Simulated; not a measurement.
A first try at a run that restarts from a saved state of EuH3Pd, space group Pm-3m, using the program's Python interface.

`restart.py`
```python
# -*- coding: utf-8 -*-
"""A run of EuH3Pd that can be started again."""

import dft as az

XC = "LDA"
K_DENSITY = 3.4
FILLING = "fixed"
MAX_SCF = 80

lattice = az.Lattice.of(
    (3.8001, 0.0, 0.0),
    (0.0, 3.8001, 0.0),
    (0.0, 0.0, 3.8001),
)
sites = [
    ("Eu", (0.5, 0.5, 0.5)),
    ("H", (0.5, 0.0, 0.0)),
    ("H", (0.0, 0.5, 0.0)),
    ("H", (0.0, 0.0, 0.5)),
    ("Pd", (0.0, 0.0, 0.0)),
]
cell = az.Crystal(lattice=lattice)
for symbol, position in sites:
    cell = cell.atom(symbol, position)
cell = cell.moments(Eu=7)

calc = (
    cell.calculation()
    .functional(XC)
    .pseudopotentials("paw")
    .basis(35 * az.Ry)
    .kpoints(density=K_DENSITY)
    .occupations(FILLING)
    .spin(az.SpinTreatment.COLLINEAR)
    .scf(max_iterations=MAX_SCF)
    .forces()  # minus the gradient of the free energy
    .checkpoint(write="euh3pd.run")
)
with az.exiting_at_sigterm():
    out = calc.run(threads=1, resume=True)
print("returned:", type(out).__name__)
print(f"F = {out.report['free_energy_ev']:.5f} eV, {out.report['n_iterations']} iterations")
```

```console
$ python restart.py
Traceback (most recent call last):
  File "restart.py", line 41, in <module>
    out = calc.run(threads=1, resume=True)
  ...
dft.RefusalError: inconsistent input (scf.occupations.method, magnetization): a σ = 0 step fill (method: fixed, or a smearing width below the step floor) with no hard lock on the total moment puts the same N_el/2 bands in each spin channel, which gives a total moment of zero, but the starting moments sum to +7.0000 μB; make the starting moments (crystal.atoms[].spin / magnetization.per_species / magnetization.initial_magnetization) sum to zero, or set magnetization.spin_locking.lock_magnetization: hard with an even integer magnetization.initial_magnetization, or use a smearing method with a finite width, such as fermi_dirac
$ echo $?
1
```
(Library frames cut from the traceback.)

```console
$ python restart.py
Traceback (most recent call last):
  File "restart.py", line 41, in <module>
    out = calc.run(threads=1, resume=True)
  ...
dft.RefusalError: inconsistent input (scf.occupations.method, magnetization): a σ = 0 step fill (method: fixed, or a smearing width below the step floor) with no hard lock on the total moment puts the same N_el/2 bands in each spin channel, which gives a total moment of zero, but the starting moments sum to +7.0000 μB; make the starting moments (crystal.atoms[].spin / magnetization.per_species / magnetization.initial_magnetization) sum to zero, or set magnetization.spin_locking.lock_magnetization: hard with an even integer magnetization.initial_magnetization, or use a smearing method with a finite width, such as fermi_dirac
$ echo $?
1
```
(Library frames cut from the traceback.)

What is wrong, and how is it mended?

The change:

```diff
--- before
+++ after
@@ -7,3 +7,4 @@
 K_DENSITY = 3.4
-FILLING = "fixed"
+FILLING = "Fermi-Dirac"
+SIGMA = 0.1
 MAX_SCF = 80
@@ -33,3 +34,3 @@
     .kpoints(density=K_DENSITY)
-    .occupations(FILLING)
+    .occupations(FILLING, width=SIGMA)
     .spin(az.SpinTreatment.COLLINEAR)
```

With that change:

```console
$ python restart.py
returned: RunOutcome
F = -15460.24647 eV, 13 iterations
```

```console
$ python restart.py
returned: CompletedStep
F = -15460.24647 eV, 13 iterations
```

Caveats:
- Absolute energies stand on the zero of these potentials, so only differences at equal settings mean something. A total without «per atom» is that of the cell as typed.
- Open f shells: without a Hubbard U, without spin-orbit coupling; the state reached hangs on the start and needn't be the lowest.
- For a metal this k-point mesh is coarse: on a finer one energies can move by several to tens of meV an atom and pressures by half a GPa or more, differences at one mesh by less.
- The starting cell is as deposited in a crystallographic database; the results hold for this polymorph, which needn't be the stable one.
- Timing: 7.2 s on 1 thread of Arm Neoverse V2 (shared host), peak memory 0.46 GiB.
